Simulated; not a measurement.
**SiC: a line through an energy map**

Aim: follow the energy of SiC (P6_3mc, No. 186; 8 atoms in the cell) along one coordinate, normal strain along z, with the other held at normal strain along x = 15 %.

Method: DFT PBEsol, scalar-relativistic, plane waves, PAW.

16 further runs of the same task are left out: 16 set aside as unsound or not needed. Runs told in other sessions of the task aren't counted.

### Step 1. The system as given

It takes space group P6_3mc (No. 186, hexagonal). Conventional cell: a = 3.078 Å, b = 3.078 Å, c = 10.076 Å, α = 90.00°, β = 90.00°, γ = 120.00°. Si (site symmetry 3m) is surrounded by 4 C at 1.89 Å. Around Si (site symmetry 3m) lie 4 C at 1.88 to 1.89 Å. Around C (site symmetry 3m) lie 4 Si at 1.88 to 1.89 Å. Around C (site symmetry 3m) lie 4 Si at 1.89 Å.

Coordinates:

```cif
data_structure
_symmetry_space_group_name_H-M 'P6_3mc'
_symmetry_Int_Tables_number 186
_cell_length_a 3.0781
_cell_length_b 3.0781
_cell_length_c 10.0758
_cell_angle_alpha 90.000
_cell_angle_beta 90.000
_cell_angle_gamma 120.000
_cell_volume 82.67
loop_
_atom_site_label
_atom_site_type_symbol
_atom_site_symmetry_multiplicity
_atom_site_Wyckoff_symbol
_atom_site_fract_x
_atom_site_fract_y
_atom_site_fract_z
_atom_site_occupancy
Si1 Si 2 b 0.66667 0.33333 0.93783 1
Si2 Si 2 a 0.00000 0.00000 0.68790 1
C1 C 2 b 0.66667 0.33333 0.74982 1
C2 C 2 a 0.00000 0.00000 0.50045 1
```

It goes back to an entry of the Materials Project.

It is the result of an earlier relaxation at this level (volume 10.33 Å³/atom; gap on the mesh: 2.12 eV).

### Step 2. Plan of the line

The energy is mapped over two homogeneous strains (x along [1 0 0], y along [1 2 0], z along [0 0 1] of the conventional cell).

The axes are (1) normal strain along x: 7 values from −15 to 15 %; (2) normal strain along z: 7 values from −7.00 %.

Nothing else is relaxed (fractional coordinates fixed). Energies count from the relaxed crystal. Points are written as (first, second).

### Step 3. Point (15 %, −7.00 %)

The input, input.yaml:

```yaml
crystal:
  lattice:
    - [3.5397771247, 0.0, 0.0]
    - [-1.7698885623, 2.6656842728, 0.0]
    - [0.0, 0.0, 9.3705023842]
  atoms:
    - { symbol: Si, position: [0.6666666667, 0.3333333333, 0.9378278494] }
    - { symbol: Si, position: [0.3333333333, 0.6666666667, 0.4378278494] }
    - { symbol: Si, position: [0.0, 0.0, 0.6878973398] }
    - { symbol: Si, position: [0.0, 0.0, 0.1878973398] }
    - { symbol: C, position: [0.6666666667, 0.3333333333, 0.7498191768] }
    - { symbol: C, position: [0.3333333333, 0.6666666667, 0.2498191768] }
    - { symbol: C, position: [0.0, 0.0, 0.500454634] }
    - { symbol: C, position: [0.0, 0.0, 0.000454634] }
basis:
  ecutwfc: 520.0
kpoints:
  mp_grid: { grid: [12, 12, 4] }
hamiltonian:
  xc: pbesol
  pseudopotentials: { kind: paw, paw: { folder: soft_1 } }
scf:
  occupations: { method: gaussian, width: 0.05 }
output:
  forces: true
  stress: true
  eigenvalues: true
  write_density: true
  write_potential: true
  elf: true
  volumetric_format: npy
```

On the command line:

```sh
$ dft run input.yaml --threads 2 --pin off --max-ram 4096MiB --backend cpu --events-out ev --progress --plain --runs-dir out
```

What it wrote:

```text
Warning: <dir> the record states the generating functional pbe (its physics header spells it `PBE`), which answers neither for hamiltonian.xc's functional nor for the pbesol family's — results may be inconsistent (PPs are generated against a specific XC)
Warning: <dir> the record states the generating functional pbe (its physics header spells it `PBE`), which answers neither for hamiltonian.xc's functional nor for the pbesol family's — results may be inconsistent (PPs are generated against a specific XC)
Warning: RAYON_NUM_THREADS=2 ignored (pool sized by the plan → 2); use --threads N
Engine: dft, aarch64-unknown-linux-gnu
Pseudopotentials: kind: paw
Pseudopotential: Si, paw, valence charge 4, recommended cutoff 420 eV (normal), <dir>
Pseudopotential: C, paw, valence charge 4, recommended cutoff 420 eV (normal), <dir>
Functional definition: PBEsol
  exchange = pbesol_x
  correlation = pbesol_c
Crystal: 8 atoms, lattice volume = 88.419 Å³
Basis set: ecut = 520 eV, 2361 PW (Γ), exchange–correlation on 54×48×144 points (8 copies of the dense FFT grid, shifted against one another)
Bands: 24, of which v1, the nominal top of the filled ones, is band 16 counted from 1 (15 counted from 0)
Symmetry: 4 space group operations
Space group: Cmc21 (ITA 36), of the structure as read, at distance tolerance 4.5e-5 Å
k-points: 129 of 576 (time reversal used)
Non-local potential: Si, projectors of the file, l = 0: 2, l = 1: 2, l = 2: 1
Non-local potential: C, projectors of the file, l = 0: 2, l = 1: 2, l = 2: 1
PAW form: soft (Blöchl's): semilocal exchange-correlation on the pseudo side does not see the compensation charge
PAW frozen core: Si, regenerated for the run's functional, and the local potential with it (the file was generated under x = pbe(κ = 0.804, μ = 0.2195149727645171), c = pbe(β = 0.06672455060314922))
PAW frozen core: C, regenerated for the run's functional, and the local potential with it (the file was generated under x = pbe(κ = 0.804, μ = 0.2195149727645171), c = pbe(β = 0.06672455060314922))
PAW one-centre angular grid: Si, 110 points (default); XC on 64 Gauss nodes
PAW one-centre angular grid: C, 110 points (default); XC on 64 Gauss nodes
Initial density: superposition of atomic densities (chi_scale 0.1, normalization cell, long waves kept (reshape's long-wave potential 0.00 eV rms))
Initial wavefunctions: pseudopotential atomic-orbital guess
Functional: x = pbesol(κ = 0.804, μ = 0.12345679012345678), c = pbesol(β = 0.046)
SCF iter   1: F=—  HF=-3477.832226 eV  |F-HF|=—  |Δ(HF+E_count)|=         —  Δρ=1.29e-1  dr2=1.87e1  ethr=3.10e-3  ⟨swp⟩=6.9  Hψ=18001  notcnv=0  defer=6
preconditioner: auto → Resta (q_TF=auto, 2.303 Å⁻¹)  ε∞=4.5  [insulator: Δε(μ)=2.353 eV  Ē_g=11.919 eV  σ=0.050 eV  W_gap=1.00  n_scr=18 (ndim 8)  ℏωp=22.3 eV  f_vac=0.000  D(μ)=0.00/eV (n_scr^D=0)  ε∞_Penn≈4.5]
SCF iter   2: F=—  HF=-3472.394857 eV  |F-HF|=—  |Δ(HF+E_count)|=    5.44e0  Δρ=4.42e-2  dr2=1.57e0  ethr=3.10e-3  ⟨swp⟩=3.5  Hψ=7717  notcnv=0  defer=372
SCF iter   3: F=—  HF=-3471.960015 eV  |F-HF|=—  |Δ(HF+E_count)|=   4.35e-1  Δρ=1.75e-2  dr2=1.91e-1  ethr=3.10e-3  ⟨swp⟩=2.5  Hψ=5197  notcnv=0  defer=372
SCF iter   4: F=—  HF=-3471.917999 eV  |F-HF|=—  |Δ(HF+E_count)|=   4.20e-2  Δρ=1.60e-3  dr2=2.14e-3  ethr=5.97e-4  ⟨swp⟩=3.0  Hψ=5531  notcnv=0  defer=374
SCF iter   5: F=—  HF=-3471.918787 eV  |F-HF|=—  |Δ(HF+E_count)|=   7.89e-4  Δρ=3.25e-4  dr2=1.12e-4  ethr=6.67e-6  ⟨swp⟩=2.7  Hψ=5057  notcnv=0  defer=372
SCF iter   6: F=—  HF=-3471.918803 eV  |F-HF|=—  |Δ(HF+E_count)|=   1.59e-5  Δρ=1.58e-4  dr2=2.62e-5  ethr=3.49e-7  ⟨swp⟩=2.0  Hψ=4484  notcnv=0  defer=372
SCF iter   7: F=—  HF=-3471.918845 eV  |F-HF|=—  |Δ(HF+E_count)|=   4.12e-5  Δρ=3.14e-5  dr2=8.76e-7  ethr=8.18e-8  ⟨swp⟩=2.3  Hψ=4672  notcnv=0  defer=372
SCF iter   8: F=-3471.918845 eV  HF=-3471.918845 eV  |F-HF|=1.04e-8  |Δ(HF+E_count)|=   1.73e-7  Δρ=5.64e-6  dr2=2.98e-8  ethr=3.13e-10  ⟨swp⟩=17.8  Hψ=27758  notcnv=0
SCF 1 converged in 8 iterations: F = -3471.918845 eV  dr2 = 2.98e-8
SCF converged after 8 iterations
Free energy (F): -3471.918845 eV
Harris-Foulkes:  -3471.918845 eV  (|F-HF|=1.04e-8)
Internal energy: -3471.918816 eV  (E = F + TS)
E sigma→0 (E₀):  -3471.918831 eV
Entropy (-TS):   -0.000028 eV (-0.004 meV/atom)
Fermi energy:    8.846583 eV
--- Per-component energies (eV) ---
  E_band       = 92.413530
  E_kinetic    = 521.945291
  E_local      = -415.235257  (includes V_loc(G=0)·N_el)
  E_nonlocal   = 181.045128
  E_hartree    = 135.340815
  E_xc         = -415.389823
  E_vxc        = -429.023956  (∫ρ·V_xc dr)
  E_paw        = -2374.717570  (= ΣΔE_a)
  E_vpaw       = -36.999614  (= ΣTr[D̂ρ^β])
  E_aug_tail   = 0.000047  (compensation charges beyond the density's cutoff)
  E_ewald      = -1105.118091
  E_core_change = 0.210645  (= ΣΔE_core)
  E_smearing   = -0.000028  (= −TS)
  E_closure    = 0.000000  (closes the sum)
  Σ components = -3471.918845   (vs F -3471.918845, Δ=0.00e0)
--- Forces (eV/Å), atoms counted from 1 ---
  atom   1  Si    -0.00000000    -0.52409215     1.70390930
  atom   2  Si     0.00000000     0.52409215     1.70390930
  atom   3  Si     0.00000000     0.33028329     1.88711095
  atom   4  Si    -0.00000000    -0.33028329     1.88711095
  atom   5  C     -0.00000000    -0.90903638    -1.89404531
  atom   6  C      0.00000000     0.90903638    -1.89404531
  atom   7  C     -0.00000000    -0.33065473    -1.69693366
  atom   8  C      0.00000000     0.33065473    -1.69693366
  max |Σ_I F_I| component: 8.26e-5 eV/Å
--- Stress (GPa, compression-positive) ---
      -49.492460       0.000000       0.000000
        0.000000      -7.161240      -0.000000
        0.000000      -0.000000      40.717734
  P = ⅓ Tr σ = -5.3120 GPa (-53.120 kbar)
--- Band table (eV; the first three rows and the last of 129) ---
  k-point 0: bands = ["-6.4031", "-5.0515", "-4.9417", "-1.9748", "0.6329", "5.1936", "5.2320", "6.5019", "6.9455", "7.1677", "7.4094", "7.5103", "7.7565", "8.3556", "8.7142", "8.7767", "10.8508", "11.5343", "12.7282", "12.7591", "13.3958", "13.4695", "14.8467", "15.3769"]
  k-point 1: bands = ["-6.3137", "-5.6065", "-4.2351", "-2.4654", "1.2347", "3.8307", "6.4491", "6.5551", "6.9492", "7.0473", "7.2979", "7.6644", "7.9853", "8.2560", "8.5001", "8.6111", "10.9358", "11.4145", "12.7979", "12.8202", "13.4742", "13.5587", "14.7422", "15.1441"]
  k-point 2: bands = ["-6.0467", "-6.0467", "-3.3585", "-3.3585", "2.4512", "2.4512", "6.7099", "6.7099", "7.0320", "7.0320", "7.7017", "7.7017", "7.9975", "7.9975", "8.3618", "8.3618", "11.1588", "11.1588", "12.8741", "12.8741", "13.6119", "13.6119", "14.7704", "14.7704"]
  k-point 128: bands = ["-3.9329", "-3.9329", "-2.0077", "-2.0077", "1.4389", "1.4389", "2.5614", "2.5614", "4.0990", "4.0990", "4.5801", "4.5801", "5.9724", "5.9724", "7.5541", "7.5541", "13.0192", "13.0192", "15.1306", "15.1306", "15.7460", "15.7460", "16.3060", "16.3060"]
```

Wall time 43 s (2 threads of Arm Neoverse N1, shared host); peak memory 0.55 GiB.

Axes a, b and c in the maps are those of this run's conventional cell (a, b, c = 3.540, 5.331, 9.371 Å).

Density in a lattice plane of the grid's cell (edges 5.33 and 9.37 Å, at 0.000 of the third edge), which holds Si and C.

Ten even steps from '0' (0.04 e/Å³) to '9' (1.85 e/Å³):
```
97311000000027
53100000000013
11100000111111
00100001477531
11100002789732
00000001598421
00000001354210
21000001111121
75200001100246
78300000111359
97200000001137
53100000000013
11111110000011
01357741000010
12379872000011
01248951000000
00124531000000
21211111000001
76420011000025
79531110000038
```
Columns run along the first of these edges and rows up along the second, over one cell in 14 and 20 even steps from the bottom left corner. Atoms in the plane (fractional): Si at (0.33, 0.06), Si at (0.67, 0.56), Si at (0.00, 0.31), Si at (0.00, 0.81), C at (0.33, 0.25), C at (0.67, 0.75), C at (0.00, 0.50), C at (0.00, 1.00).

ELF in the same plane.

Ten even steps from '0' (0.00) to '9' (0.93):
```
78864331000278
99731000011159
43320013666643
42331037867994
23420037602896
22210026878864
11000015999731
66420013343466
67741024243798
04740014424995
78720001334688
99511100001379
43466663100233
44997687301332
26982067300243
24688786200122
11379995100001
66643433100246
68973424201477
05994244100474
```
Columns run along the first of these edges and rows up along the second, over one cell in 14 and 20 even steps from the bottom left corner. Atoms in the plane (fractional): Si at (0.33, 0.06), Si at (0.67, 0.56), Si at (0.00, 0.31), Si at (0.00, 0.81), C at (0.33, 0.25), C at (0.67, 0.75), C at (0.00, 0.50), C at (0.00, 1.00).

Both are smooth fields of the valence electrons: close to the nuclei they are not physical.

Maxima of ELF outside the ion cores: 0.93 on the C–Si line, 0.8 Å from C.

On the map this point reads 367 meV/atom.

### Step 4. Grid point (15 %, −4.67 %)

Changes to input.yaml since step 3:

```diff
@@ -4,3 +4,3 @@
     - [-1.7698885623, 2.6656842728, 0.0]
-    - [0.0, 0.0, 9.3705023842]
+    - [0.0, 0.0, 9.6052687343]
   atoms:
@@ -27,5 +27 @@
   eigenvalues: true
-  write_density: true
-  write_potential: true
-  elf: true
-  volumetric_format: npy
```

On the command line:

```sh
$ dft run input.yaml --threads 2 --pin off --max-ram 4096MiB --backend cpu --events-out ev --progress --plain --runs-dir out
```

What it wrote, shortened:

```text
[...]
SCF converged after 8 iterations
Free energy (F): -3472.356600 eV
[...]
E sigma→0 (E₀):  -3472.356600 eV
Entropy (-TS):   -0.000000 eV (-0.000 meV/atom)
Fermi energy:    8.616674 eV
[...]
--- Forces (eV/Å), atoms counted from 1 ---
  atom   1  Si    -0.00000000    -0.47990516     1.03477527
  atom   2  Si     0.00000000     0.47990516     1.03477527
  atom   3  Si     0.00000000     0.33003152     1.13824353
  atom   4  Si    -0.00000000    -0.33003152     1.13824353
  atom   5  C     -0.00000000    -0.83577590    -1.16944827
  atom   6  C      0.00000000     0.83577590    -1.16944827
  atom   7  C     -0.00000000    -0.32453474    -1.00354395
  atom   8  C      0.00000000     0.32453474    -1.00354395
[...]
--- Stress (GPa, compression-positive) ---
      -49.403749       0.000000      -0.000000
        0.000000      -7.707652       0.000000
       -0.000000       0.000000      23.111446
  P = ⅓ Tr σ = -11.3333 GPa (-113.333 kbar)
--- Band table (eV; the first three rows and the last of 129) ---
  k-point 0: bands = ["-6.4929", "-5.2053", "-5.1138", "-2.3410", "0.3653", "4.7829", "4.8140", "6.3768", "6.8136", "7.0011", "7.2164", "7.3392", "7.5674", "8.0912", "8.4483", "8.4845", "10.6781", "11.2900", "12.3749", "12.3894", "13.1919", "13.2165", "14.5191"]
[...]
```

It took 32 s on 2 threads of Arm Neoverse N1, shared host; peak memory 0.55 GiB.

On the map this point reads 313 meV/atom.

(Continued in part 2 of 2.)
